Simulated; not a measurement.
# KRb2ScF6: a trial structure relaxed, part 2 of 3

Aim: relax KRb2ScF6 from this start, structure reported for this formula (I4/m, No. 87), and see where it ends.

DFT PBE, scalar-relativistic, plane waves, PAW.

## (3) Rough relaxation on the coarse mesh

input.yaml

```yaml
crystal:
  lattice:
    - [-3.183, 3.183, 4.508]
    - [3.183, -3.183, 4.508]
    - [3.183, 3.183, -4.508]
  atoms:
    - { symbol: K, position: [0.5, 0.5, 0.0] }
    - { symbol: Rb, position: [0.25, 0.75, 0.5] }
    - { symbol: Rb, position: [0.75, 0.25, 0.5] }
    - { symbol: Sc, position: [0.0, 0.0, 0.0] }
    - { symbol: F, position: [0.221, 0.221, 0.0] }
    - { symbol: F, position: [0.779, 0.779, 0.0] }
    - { symbol: F, position: [0.243, 0.196, 0.439] }
    - { symbol: F, position: [0.196, 0.757, 0.953] }
    - { symbol: F, position: [0.757, 0.804, 0.561] }
    - { symbol: F, position: [0.804, 0.243, 0.047] }
basis:
  ecutwfc: 420
kpoints:
  mp_grid: { grid: [4, 4, 4] }
hamiltonian:
  xc: pbe
scf:
  occupations: { method: gaussian, width: 0.1 }
  lower_state_search: "off"
output:
  forces: true
  stress: true
  eigenvalues: true
relax:
  adjacent_minimum: "off"
  f_tol: 0.04
  max_steps: 70
  cell: { stress_tol: 0.4 }
```

The run is started by

```console
$ dft run input.yaml --threads 1 --pin off --max-ram 2560MiB --backend cpu --events-out ev --progress --plain --runs-dir out
```

What it wrote:

```text
Warning: RAYON_NUM_THREADS=1 ignored (pool sized by the plan → 1); use --threads N
[... 11 set-up lines as earlier in the session ...]
Crystal: 10 atoms, lattice volume = 182.691 Å³
Basis set: ecut = 420 eV, 3527 PW (Γ), exchange–correlation on 90×90×90 points (8 copies of the dense FFT grid, shifted against one another)
Bands: 50, of which v1, the nominal top of the filled ones, is band 40 counted from 1 (39 counted from 0)
[... 2 set-up lines as earlier in the session ...]
k-points: 14 of 64
[... 12 set-up lines as earlier in the session ...]
SCF iter   1: F=—  HF=-15074.733881 eV  |F-HF|=—  |Δ(HF+E_count)|=         —  Δρ=4.72e-4  dr2=2.81e-4  ethr=1.77e-3  ⟨swp⟩=7.0  Hψ=3079  notcnv=0
preconditioner: auto → Resta (q_TF=auto, 2.377 Å⁻¹)  ε∞=2.9  [insulator: Δε(μ)=6.668 eV  Ē_g=17.784 eV  σ=0.100 eV  W_gap=1.00  n_scr=50 (ndim 8)  ℏωp=24.3 eV  f_vac=0.122  D(μ)=0.00/eV (n_scr^D=0)  ε∞_Penn≈2.9]
SCF iter   2: F=—  HF=-15074.734249 eV  |F-HF|=—  |Δ(HF+E_count)|=   3.68e-4  Δρ=2.59e-4  dr2=1.13e-4  ethr=3.51e-7  ⟨swp⟩=3.0  Hψ=1575  notcnv=0
SCF iter   3: F=—  HF=-15074.734518 eV  |F-HF|=—  |Δ(HF+E_count)|=   2.69e-4  Δρ=2.50e-4  dr2=7.51e-5  ethr=1.41e-7  ⟨swp⟩=2.0  Hψ=1093  notcnv=0
SCF iter   4: F=—  HF=-15074.734536 eV  |F-HF|=—  |Δ(HF+E_count)|=   1.88e-5  Δρ=4.70e-5  dr2=3.81e-6  ethr=9.39e-8  ⟨swp⟩=2.0  Hψ=994  notcnv=0
SCF iter   5: F=—  HF=-15074.734538 eV  |F-HF|=—  |Δ(HF+E_count)|=   1.76e-6  Δρ=1.23e-5  dr2=2.99e-7  ethr=4.76e-9  ⟨swp⟩=2.1  Hψ=902  notcnv=0
SCF iter   6: F=-15074.734538 eV  HF=-15074.734538 eV  |F-HF|=1.68e-8  |Δ(HF+E_count)|=   2.03e-7  Δρ=2.96e-6  dr2=1.23e-8  ethr=1.25e-10  ⟨swp⟩=9.4  Hψ=3211  notcnv=0
SCF 1 converged in 6 iterations: F = -15074.734538 eV  dr2 = 1.23e-8
relax step   1: F+E_penalty+E_count = -15074.73453835 eV  Δ(F+E_penalty+E_count) = +0.000e0 eV  max|allowed force component| = 5.154e-1 eV/Å  Δτ_max = 0.0000 Å  P = +3.268 GPa  Ω = 182.691 Å³  (6 SCF iters, dr2 threshold 1.00e-7 eV, accepted)
Crystal: 10 atoms, lattice volume = 190.899 Å³
Basis set: ecut = 420 eV, 3719 PW (Γ), exchange–correlation on 90×90×90 points (8 copies of the dense FFT grid, shifted against one another)
Initial density: handed on by an earlier stage of this run
Initial wavefunctions: those handed on with the density
iter 1 solved again at ethr=3.54e-5 eV; its pass at ethr=3.10e-3 eV (dr2=2.83e-2 eV) is discarded
SCF iter   1: F=—  HF=-15074.828561 eV  |F-HF|=—  |Δ(HF+E_count)|=         —  Δρ=3.93e-3  dr2=2.84e-2  ethr=3.54e-5  ⟨swp⟩=1.1  Hψ=3636  notcnv=0
preconditioner: auto → Resta (q_TF=auto, 2.360 Å⁻¹)  ε∞=2.8  [insulator: Δε(μ)=6.533 eV  Ē_g=17.601 eV  σ=0.100 eV  W_gap=1.00  n_scr=50 (ndim 8)  ℏωp=23.7 eV  f_vac=0.139  D(μ)=0.00/eV (n_scr^D=0)  ε∞_Penn≈2.8]
SCF iter   2: F=—  HF=-15074.820183 eV  |F-HF|=—  |Δ(HF+E_count)|=   8.38e-3  Δρ=2.17e-3  dr2=4.59e-3  ethr=3.54e-5  ⟨swp⟩=2.0  Hψ=1318  notcnv=0
SCF iter   3: F=—  HF=-15074.818980 eV  |F-HF|=—  |Δ(HF+E_count)|=   1.20e-3  Δρ=7.75e-4  dr2=1.12e-3  ethr=5.74e-6  ⟨swp⟩=2.0  Hψ=978  notcnv=0
SCF iter   4: F=—  HF=-15074.818754 eV  |F-HF|=—  |Δ(HF+E_count)|=   2.26e-4  Δρ=2.40e-4  dr2=1.13e-4  ethr=1.40e-6  ⟨swp⟩=2.1  Hψ=998  notcnv=0
SCF iter   5: F=—  HF=-15074.818798 eV  |F-HF|=—  |Δ(HF+E_count)|=   4.45e-5  Δρ=5.31e-5  dr2=4.68e-6  ethr=1.41e-7  ⟨swp⟩=2.8  Hψ=1294  notcnv=0
SCF iter   6: F=-15074.818802 eV  HF=-15074.818802 eV  |F-HF|=1.59e-7  |Δ(HF+E_count)|=   3.76e-6  Δρ=1.01e-5  dr2=2.84e-7  ethr=1.25e-9  ⟨swp⟩=7.6  Hψ=3042  notcnv=0
SCF 2 converged in 6 iterations: F = -15074.818802 eV  dr2 = 2.84e-7
relax step   2: F+E_penalty+E_count = -15074.81880231 eV  Δ(F+E_penalty+E_count) = -8.426e-2 eV  max|allowed force component| = 2.117e-1 eV/Å  Δτ_max = 0.0270 Å  P = +0.507 GPa  Ω = 190.899 Å³  energy of the carried Pulay correction = -1.873e-2 eV  (6 SCF iters, dr2 threshold 1.00e-6 eV, accepted)
Crystal: 10 atoms, lattice volume = 191.284 Å³
Basis set: ecut = 420 eV, 3735 PW (Γ), exchange–correlation on 90×90×90 points (8 copies of the dense FFT grid, shifted against one another)
iter 1 solved again at ethr=2.63e-5 eV; its pass at ethr=3.10e-3 eV (dr2=2.11e-2 eV) is discarded
SCF iter   1: F=—  HF=-15074.845854 eV  |F-HF|=—  |Δ(HF+E_count)|=         —  Δρ=5.48e-3  dr2=2.13e-2  ethr=2.63e-5  ⟨swp⟩=1.1  Hψ=2731  notcnv=0
preconditioner: auto → Resta (q_TF=auto, 2.359 Å⁻¹)  ε∞=2.8  [insulator: Δε(μ)=6.473 eV  Ē_g=17.466 eV  σ=0.100 eV  W_gap=1.00  n_scr=50 (ndim 8)  ℏωp=23.7 eV  f_vac=0.134  D(μ)=0.00/eV (n_scr^D=0)  ε∞_Penn≈2.8]
SCF iter   2: F=—  HF=-15074.840661 eV  |F-HF|=—  |Δ(HF+E_count)|=   5.19e-3  Δρ=2.53e-3  dr2=4.05e-3  ethr=2.63e-5  ⟨swp⟩=2.0  Hψ=924  notcnv=0
SCF iter   3: F=—  HF=-15074.840214 eV  |F-HF|=—  |Δ(HF+E_count)|=   4.47e-4  Δρ=6.22e-4  dr2=3.33e-4  ethr=5.07e-6  ⟨swp⟩=2.1  Hψ=1131  notcnv=0
SCF iter   4: F=—  HF=-15074.840205 eV  |F-HF|=—  |Δ(HF+E_count)|=   8.77e-6  Δρ=2.25e-4  dr2=3.08e-5  ethr=4.16e-7  ⟨swp⟩=2.0  Hψ=1137  notcnv=0
SCF iter   5: F=—  HF=-15074.840217 eV  |F-HF|=—  |Δ(HF+E_count)|=   1.20e-5  Δρ=4.05e-5  dr2=2.28e-6  ethr=3.85e-8  ⟨swp⟩=2.2  Hψ=980  notcnv=0
SCF iter   6: F=-15074.840218 eV  HF=-15074.840218 eV  |F-HF|=3.56e-8  |Δ(HF+E_count)|=   1.14e-6  Δρ=8.28e-6  dr2=1.93e-7  ethr=1.25e-9  ⟨swp⟩=7.1  Hψ=2806  notcnv=0
SCF 3 converged in 6 iterations: F = -15074.840218 eV  dr2 = 1.93e-7
relax step   3: F+E_penalty+E_count = -15074.84021821 eV  Δ(F+E_penalty+E_count) = -2.142e-2 eV  max|allowed force component| = 7.291e-2 eV/Å  Δτ_max = 0.0565 Å  P = -0.143 GPa  Ω = 191.284 Å³  energy of the carried Pulay correction = -1.959e-2 eV  (6 SCF iters, dr2 threshold 1.00e-6 eV, accepted)
Crystal: 10 atoms, lattice volume = 191.420 Å³
Basis set: ecut = 420 eV, 3743 PW (Γ), exchange–correlation on 90×90×90 points (8 copies of the dense FFT grid, shifted against one another)
iter 1 solved again at ethr=2.02e-4 eV; its pass at ethr=3.10e-3 eV (dr2=1.62e-1 eV) is discarded
SCF iter   1: F=—  HF=-15074.904409 eV  |F-HF|=—  |Δ(HF+E_count)|=         —  Δρ=1.48e-2  dr2=1.61e-1  ethr=2.02e-4  ⟨swp⟩=1.1  Hψ=3014  notcnv=0
preconditioner: auto → Resta (q_TF=auto, 2.359 Å⁻¹)  ε∞=2.9  [insulator: Δε(μ)=6.449 eV  Ē_g=17.351 eV  σ=0.100 eV  W_gap=1.00  n_scr=50 (ndim 8)  ℏωp=23.7 eV  f_vac=0.136  D(μ)=0.00/eV (n_scr^D=0)  ε∞_Penn≈2.9]
SCF iter   2: F=—  HF=-15074.864739 eV  |F-HF|=—  |Δ(HF+E_count)|=   3.97e-2  Δρ=6.49e-3  dr2=2.91e-2  ethr=2.01e-4  ⟨swp⟩=2.0  Hψ=1035  notcnv=0
SCF iter   3: F=—  HF=-15074.861953 eV  |F-HF|=—  |Δ(HF+E_count)|=   2.79e-3  Δρ=2.61e-3  dr2=5.95e-3  ethr=3.64e-5  ⟨swp⟩=2.0  Hψ=1181  notcnv=0
SCF iter   4: F=—  HF=-15074.861058 eV  |F-HF|=—  |Δ(HF+E_count)|=   8.95e-4  Δρ=6.75e-4  dr2=2.25e-4  ethr=7.44e-6  ⟨swp⟩=2.0  Hψ=1134  notcnv=0
SCF iter   5: F=—  HF=-15074.861295 eV  |F-HF|=—  |Δ(HF+E_count)|=   2.36e-4  Δρ=7.32e-5  dr2=1.25e-5  ethr=2.82e-7  ⟨swp⟩=2.6  Hψ=1174  notcnv=0
SCF iter   6: F=—  HF=-15074.861298 eV  |F-HF|=—  |Δ(HF+E_count)|=   3.88e-6  Δρ=5.68e-5  dr2=4.32e-6  ethr=1.56e-8  ⟨swp⟩=2.0  Hψ=1255  notcnv=0
SCF iter   7: F=—  HF=-15074.861298 eV  |F-HF|=—  |Δ(HF+E_count)|=   1.83e-7  Δρ=2.53e-5  dr2=7.75e-7  ethr=5.39e-9  ⟨swp⟩=2.0  Hψ=1155  notcnv=0
SCF iter   8: F=-15074.861298 eV  HF=-15074.861298 eV  |F-HF|=8.78e-9  |Δ(HF+E_count)|=   1.10e-7  Δρ=3.67e-6  dr2=2.21e-8  ethr=4.15e-10  ⟨swp⟩=6.6  Hψ=2677  notcnv=0
SCF 4 converged in 8 iterations: F = -15074.861298 eV  dr2 = 2.21e-8
relax step   4: F+E_penalty+E_count = -15074.86129812 eV  Δ(F+E_penalty+E_count) = -2.108e-2 eV  max|allowed force component| = 2.022e-1 eV/Å  Δτ_max = 0.1517 Å  P = -0.767 GPa  Ω = 191.420 Å³  energy of the carried Pulay correction = -1.989e-2 eV  (8 SCF iters, dr2 threshold 3.32e-7 eV, accepted)
Crystal: 10 atoms, lattice volume = 189.909 Å³
iter 1 solved again at ethr=7.79e-5 eV; its pass at ethr=3.10e-3 eV (dr2=6.23e-2 eV) is discarded
SCF iter   1: F=—  HF=-15074.897064 eV  |F-HF|=—  |Δ(HF+E_count)|=         —  Δρ=9.16e-3  dr2=6.16e-2  ethr=7.79e-5  ⟨swp⟩=1.9  Hψ=2804  notcnv=0
preconditioner: auto → Resta (q_TF=auto, 2.362 Å⁻¹)  ε∞=2.9  [insulator: Δε(μ)=6.503 eV  Ē_g=17.440 eV  σ=0.100 eV  W_gap=1.00  n_scr=50 (ndim 8)  ℏωp=23.8 eV  f_vac=0.142  D(μ)=0.00/eV (n_scr^D=0)  ε∞_Penn≈2.9]
SCF iter   2: F=—  HF=-15074.881311 eV  |F-HF|=—  |Δ(HF+E_count)|=   1.58e-2  Δρ=4.17e-3  dr2=1.13e-2  ethr=7.70e-5  ⟨swp⟩=2.0  Hψ=937  notcnv=0
SCF iter   3: F=—  HF=-15074.880031 eV  |F-HF|=—  |Δ(HF+E_count)|=   1.28e-3  Δρ=1.37e-3  dr2=1.76e-3  ethr=1.41e-5  ⟨swp⟩=2.0  Hψ=1134  notcnv=0
SCF iter   4: F=—  HF=-15074.879733 eV  |F-HF|=—  |Δ(HF+E_count)|=   2.98e-4  Δρ=4.22e-4  dr2=8.33e-5  ethr=2.19e-6  ⟨swp⟩=2.0  Hψ=1134  notcnv=0
SCF iter   5: F=—  HF=-15074.879885 eV  |F-HF|=—  |Δ(HF+E_count)|=   1.52e-4  Δρ=4.17e-5  dr2=3.35e-6  ethr=1.04e-7  ⟨swp⟩=2.0  Hψ=936  notcnv=0
SCF iter   6: F=—  HF=-15074.879888 eV  |F-HF|=—  |Δ(HF+E_count)|=   2.97e-6  Δρ=3.56e-5  dr2=1.49e-6  ethr=1.25e-9  ⟨swp⟩=8.0  Hψ=3172  notcnv=0
SCF iter   7: F=-15074.879888 eV  HF=-15074.879888 eV  |F-HF|=7.72e-8  |Δ(HF+E_count)|=   2.20e-7  Δρ=1.01e-5  dr2=1.28e-7  ethr=1.25e-9  ⟨swp⟩=5.2  Hψ=2490  notcnv=0
SCF 5 converged in 7 iterations: F = -15074.879888 eV  dr2 = 1.28e-7
relax step   5: F+E_penalty+E_count = -15074.87988774 eV  Δ(F+E_penalty+E_count) = -1.859e-2 eV  max|allowed force component| = 5.588e-2 eV/Å  Δτ_max = 0.0944 Å  P = +0.144 GPa  Ω = 189.909 Å³  energy of the carried Pulay correction = -1.652e-2 eV  (7 SCF iters, dr2 threshold 1.00e-6 eV, accepted)
Crystal: 10 atoms, lattice volume = 190.050 Å³
iter 1 solved again at ethr=5.38e-6 eV; its pass at ethr=3.10e-3 eV (dr2=4.30e-3 eV) is discarded
SCF iter   1: F=—  HF=-15074.882637 eV  |F-HF|=—  |Δ(HF+E_count)|=         —  Δρ=2.53e-3  dr2=4.52e-3  ethr=5.38e-6  ⟨swp⟩=2.1  Hψ=2473  notcnv=0
preconditioner: auto → Resta (q_TF=auto, 2.362 Å⁻¹)  ε∞=2.9  [insulator: Δε(μ)=6.547 eV  Ē_g=17.457 eV  σ=0.100 eV  W_gap=1.00  n_scr=50 (ndim 8)  ℏωp=23.8 eV  f_vac=0.144  D(μ)=0.00/eV (n_scr^D=0)  ε∞_Penn≈2.9]
SCF iter   2: F=—  HF=-15074.881463 eV  |F-HF|=—  |Δ(HF+E_count)|=   1.17e-3  Δρ=1.17e-3  dr2=8.69e-4  ethr=5.38e-6  ⟨swp⟩=2.0  Hψ=923  notcnv=0
SCF iter   3: F=—  HF=-15074.881345 eV  |F-HF|=—  |Δ(HF+E_count)|=   1.18e-4  Δρ=2.07e-4  dr2=3.01e-5  ethr=1.09e-6  ⟨swp⟩=2.0  Hψ=1134  notcnv=0
SCF iter   4: F=—  HF=-15074.881419 eV  |F-HF|=—  |Δ(HF+E_count)|=   7.39e-5  Δρ=9.24e-5  dr2=7.62e-6  ethr=3.76e-8  ⟨swp⟩=2.0  Hψ=1162  notcnv=0
SCF iter   5: F=—  HF=-15074.881419 eV  |F-HF|=—  |Δ(HF+E_count)|=   3.67e-7  Δρ=2.98e-5  dr2=8.78e-7  ethr=9.53e-9  ⟨swp⟩=2.0  Hψ=939  notcnv=0
SCF iter   6: F=-15074.881420 eV  HF=-15074.881420 eV  |F-HF|=5.93e-9  |Δ(HF+E_count)|=   2.30e-7  Δρ=5.54e-6  dr2=4.96e-8  ethr=2.44e-10  ⟨swp⟩=6.6  Hψ=2749  notcnv=0
SCF 6 converged in 6 iterations: F = -15074.881420 eV  dr2 = 4.96e-8
relax step   6: F+E_penalty+E_count = -15074.88141972 eV  Δ(F+E_penalty+E_count) = -1.532e-3 eV  max|allowed force component| = 3.515e-3 eV/Å  Δτ_max = 0.0265 Å  P = -0.003 GPa  Ω = 190.050 Å³  energy of the carried Pulay correction = -1.683e-2 eV  (6 SCF iters, dr2 threshold 1.95e-7 eV, accepted)
Initial wavefunctions: pseudopotential atomic-orbital guess (no wavefunctions were taken with the density)
iter 1 solved again at ethr=8.56e-8 eV; its pass at ethr=3.10e-3 eV (dr2=6.85e-5 eV) is discarded
SCF iter   1: F=—  HF=-15074.903837 eV  |F-HF|=—  |Δ(HF+E_count)|=         —  Δρ=4.17e-4  dr2=4.91e-5  ethr=8.56e-8  ⟨swp⟩=3.1  Hψ=4995  notcnv=0
preconditioner: auto → Resta (q_TF=auto, 2.362 Å⁻¹)  ε∞=2.9  [insulator: Δε(μ)=6.549 eV  Ē_g=17.456 eV  σ=0.100 eV  W_gap=1.00  n_scr=50 (ndim 8)  ℏωp=23.8 eV  f_vac=0.144  D(μ)=0.00/eV (n_scr^D=0)  ε∞_Penn≈2.9]
SCF iter   2: F=—  HF=-15074.904074 eV  |F-HF|=—  |Δ(HF+E_count)|=   2.37e-4  Δρ=1.81e-4  dr2=1.53e-5  ethr=6.14e-8  ⟨swp⟩=2.0  Hψ=1162  notcnv=0
SCF iter   3: F=—  HF=-15074.904174 eV  |F-HF|=—  |Δ(HF+E_count)|=   9.97e-5  Δρ=8.82e-5  dr2=1.81e-6  ethr=1.91e-8  ⟨swp⟩=2.0  Hψ=914  notcnv=0
SCF iter   4: F=—  HF=-15074.904347 eV  |F-HF|=—  |Δ(HF+E_count)|=   1.73e-4  Δρ=3.90e-6  dr2=6.63e-9  ethr=2.27e-9  ⟨swp⟩=2.0  Hψ=1162  notcnv=0
SCF iter   5: F=-15074.904347 eV  HF=-15074.904347 eV  |F-HF|=1.08e-9  |Δ(HF+E_count)|=   1.81e-8  Δρ=1.01e-6  dr2=8.98e-10  ethr=8.00e-12  ⟨swp⟩=6.1  Hψ=2611  notcnv=0
SCF 7 converged in 5 iterations: F = -15074.904347 eV  dr2 = 8.98e-10
relax step   7: F+E_penalty+E_count = -15074.90434658 eV  Δ(F+E_penalty+E_count) = -2.293e-2 eV  max|allowed force component| = 3.818e-3 eV/Å  Δτ_max = 0.0000 Å  P = +0.246 GPa  Ω = 190.050 Å³  stress off target by 3.48e-1 GPa  SCF on the basis re-selected at this cell (its energy is not comparable with the rows above)  (5 SCF iters)
basis re-selected at this cell: Δ(F+E_penalty+E_count) = -2.293e-2 eV, ΔP = +0.250 GPa vs the last step (what re-selecting the basis moved, of the pressure what is left beyond the Pulay correction that the steps carried, after the strain that the cell walked since its last selection, with what the two solves' SCF thresholds leave and, on support functions, any second-order correction that the steps lacked; it is no measure of the basis error at this ecutwfc). This SCF's stress stands 3.48e-1 GPa from its target on what of the cell is left free (relax.cell.stress_tol is 4.00e-1 GPa) and its largest allowed force component is 3.82e-3 eV/Å (relax.f_tol is 4.00e-2 eV/Å): within both
SCF converged after 5 iterations
Free energy (F): -15074.904347 eV
Harris-Foulkes:  -15074.904347 eV  (|F-HF|=1.08e-9)
Internal energy: -15074.904347 eV  (E = F + TS)
E sigma→0 (E₀):  -15074.904347 eV
Fermi energy:    4.486479 eV
--- Per-component energies (eV) ---
  E_band       = -678.270810
  E_kinetic    = 2144.579442
  E_local      = -6789.419453  (includes V_loc(G=0)·N_el)
  E_nonlocal   = 875.723429
  E_hartree    = 2445.687350
  E_xc         = -985.557076
  E_vxc        = -1189.214927  (∫ρ·V_xc dr)
  E_paw        = -8173.931215  (= ΣΔE_a)
  E_vpaw       = -611.326601  (= ΣTr[D̂ρ^β])
  E_aug_tail   = 0.012480  (compensation charges beyond the density's cutoff)
  E_ewald      = -4591.999304
  E_smearing   = -0.000000  (= −TS)
  E_closure    = -0.000000  (closes the sum)
  Σ components = -15074.904347   (vs F -15074.904347, Δ=0.00e0)
--- Forces (eV/Å), atoms counted from 1 ---
  atom   1  K      0.00000000    -0.00000000     0.00000000
  atom   2  Rb     0.00000000     0.00000000     0.00000000
  atom   3  Rb     0.00000000     0.00000000     0.00000000
  atom   4  Sc     0.00000000    -0.00000000     0.00000000
  atom   5  F      0.00000000     0.00000000     0.00234913
  atom   6  F      0.00000000     0.00000000    -0.00234913
  atom   7  F      0.00381830     0.00126151     0.00000000
  atom   8  F     -0.00126151     0.00381830     0.00000000
  atom   9  F     -0.00381830    -0.00126151     0.00000000
  atom  10  F      0.00126151    -0.00381830     0.00000000
  max |Σ_I F_I| component: 6.51e-19 eV/Å
--- Stress (GPa, compression-positive) ---
        0.195318       0.000000       0.000000
       -0.000000       0.195318       0.000000
        0.000000      -0.000000       0.348242
  P = ⅓ Tr σ = 0.2463 GPa (2.463 kbar)
--- Band table (eV; the first three rows and the last of 14) ---
  k-point 0: bands = ["-44.4937", "-24.2909", "-23.3510", "-23.3449", "-23.3449", "-21.6184", "-21.5891", "-18.1055", "-17.9751", "-17.9639", "-17.6608", "-17.6173", "-17.6173", "-7.8351", "-7.8286", "-7.8286", "-5.8586", "-5.8586", "-5.7434", "-5.6844", "-5.6844", "-5.6736", "-0.5509", "-0.3589", "-0.3324", "-0.0481", "-0.0459", "-0.0459", "0.3078", "0.3078", "0.3142", "0.7547", "0.8303", "0.8303", "0.9954", "1.0113", "1.0113", "1.0984", "1.1640", "1.1640", "7.7592", "8.3319", "8.3319", "8.3792", "10.0427", "10.1503", "10.5859", "11.0253", "11.0647", "11.0647"]
  k-point 1: bands = ["-44.4937", "-24.2910", "-23.3511", "-23.3454", "-23.3449", "-21.6116", "-21.5921", "-18.1168", "-17.9783", "-17.9620", "-17.6625", "-17.6240", "-17.6049", "-7.8346", "-7.8315", "-7.8272", "-5.8287", "-5.7638", "-5.7275", "-5.7167", "-5.6753", "-5.6663", "-0.5140", "-0.3533", "-0.2346", "-0.1860", "-0.0201", "0.0077", "0.2089", "0.2803", "0.2876", "0.7231", "0.7531", "0.7686", "0.8126", "0.9558", "0.9615", "1.1000", "1.1622", "1.1744", "8.3481", "8.3811", "8.4082", "8.5385", "10.1647", "10.3164", "10.6693", "10.9833", "11.1634", "11.3825"]
  k-point 2: bands = ["-44.4937", "-24.2903", "-23.3512", "-23.3468", "-23.3454", "-21.6048", "-21.5952", "-18.1210", "-17.9706", "-17.9506", "-17.6641", "-17.6361", "-17.6163", "-7.8340", "-7.8257", "-7.8204", "-5.7988", "-5.7629", "-5.6974", "-5.6663", "-5.6641", "-5.6592", "-0.5158", "-0.4137", "-0.3528", "-0.3285", "0.0055", "0.0803", "0.2109", "0.2548", "0.2717", "0.6425", "0.7393", "0.7718", "0.8532", "0.9266", "0.9310", "1.0114", "1.1398", "1.1816", "8.3629", "8.4188", "8.4335", "9.7802", "9.8110", "10.4159", "10.4193", "10.7731", "11.4137", "11.6318"]
  k-point 13: bands = ["-44.4937", "-24.2904", "-23.3521", "-23.3451", "-23.3451", "-21.6021", "-21.6000", "-18.1280", "-17.9820", "-17.9470", "-17.6588", "-17.6194", "-17.6194", "-7.8289", "-7.8289", "-7.8268", "-5.7895", "-5.7895", "-5.6975", "-5.6975", "-5.6832", "-5.6276", "-0.4598", "-0.4351", "-0.4238", "-0.2442", "0.0000", "0.0000", "0.2377", "0.2722", "0.2722", "0.7628", "0.7899", "0.7963", "0.7963", "0.9997", "0.9997", "0.9997", "0.9997", "1.1872", "8.3821", "8.4194", "8.4194", "9.4569", "9.7127", "10.2222", "10.7842", "10.9729", "11.4190", "11.4680"]
--- Relaxed structure (6 steps of the walk, 6 accepted, 1 SCFs on fresh bases) ---
  F+E_penalty+E_count = -15074.90434658 eV   max|allowed force component| = 3.818e-3 eV/Å   (the final SCF, on the basis selected at the relaxed cell)
  cell:  # Å, volume = 190.0499 Å³
    - [-3.205973144549635, 3.205973144549635, 4.622617239528797]
    - [3.205973144549635, -3.205973144549635, 4.622617239528797]
    - [3.205973144549635, 3.205973144549635, -4.622617239528797]
  atoms:
    - { symbol: K, position: [0.5, 0.5, 2.7249818975444695e-19] }
    - { symbol: Rb, position: [0.25, 0.75, 0.5] }
    - { symbol: Rb, position: [0.75, 0.25, 0.5] }
    - { symbol: Sc, position: [5.449963795088917e-20, 2.179985518035567e-19, 2.724981897544458e-19] }
    - { symbol: F, position: [0.22047100888445065, 0.22047100888445065, 2.7249818975444647e-19] }
    - { symbol: F, position: [0.7795289911155494, 0.7795289911155494, 2.724981897544465e-19] }
    - { symbol: F, position: [0.2738878944317884, 0.1608402593103362, 0.4347281537421246] }
    - { symbol: F, position: [0.1608402593103362, 0.7261121055682117, 0.8869523648785479] }
    - { symbol: F, position: [0.7261121055682115, 0.8391597406896638, 0.5652718462578755] }
    - { symbol: F, position: [0.8391597406896638, 0.2738878944317883, 0.11304763512145219] }
```

Wall time 55 s (1 thread of Arm Neoverse V2, shared host); peak memory 0.49 GiB.

Relaxation path:

```
step  E - E(step 1) (eV/cell)  largest force component (eV/Å)  pressure (GPa)  volume (Å³)
   1                   0.0000                          0.5154            3.27       182.69
   2                  -0.0843                          0.2117            0.51       190.90
   3                  -0.1057                          0.0729           -0.14       191.28
   4                  -0.1268                          0.2022           -0.77       191.42
   5                  -0.1453                          0.0559            0.14       189.91
   6                  -0.1469                          0.0035            0.00       190.05
   7                  -0.1698                          0.0038            0.25       190.05
```

Step 1 is the start. Step 7 repeats the geometry before it on a plane-wave basis chosen anew for that cell, so its energy need not be comparable with the rows above.

Lengths and angles in the start's conventional setting:

|  | before | after | change |
| --- | --- | --- | --- |
| a (Å) | 6.366 | 6.412 | +0.7 % |
| b (Å) | 6.366 | 6.412 | +0.7 % |
| c (Å) | 9.016 | 9.245 | +2.5 % |
| volume (Å³/atom) | 18.27 | 19.00 | +4.0 % |
| shortest distance (Å) | 1.987 | 2.037 | +2.5 % |
| space group (0.01 Å) | I4/m | I4/m | same |

Forces and stress were held to the start's 8 operations: a distortion of lower symmetry was not tested.

[end of part 2 of 3]
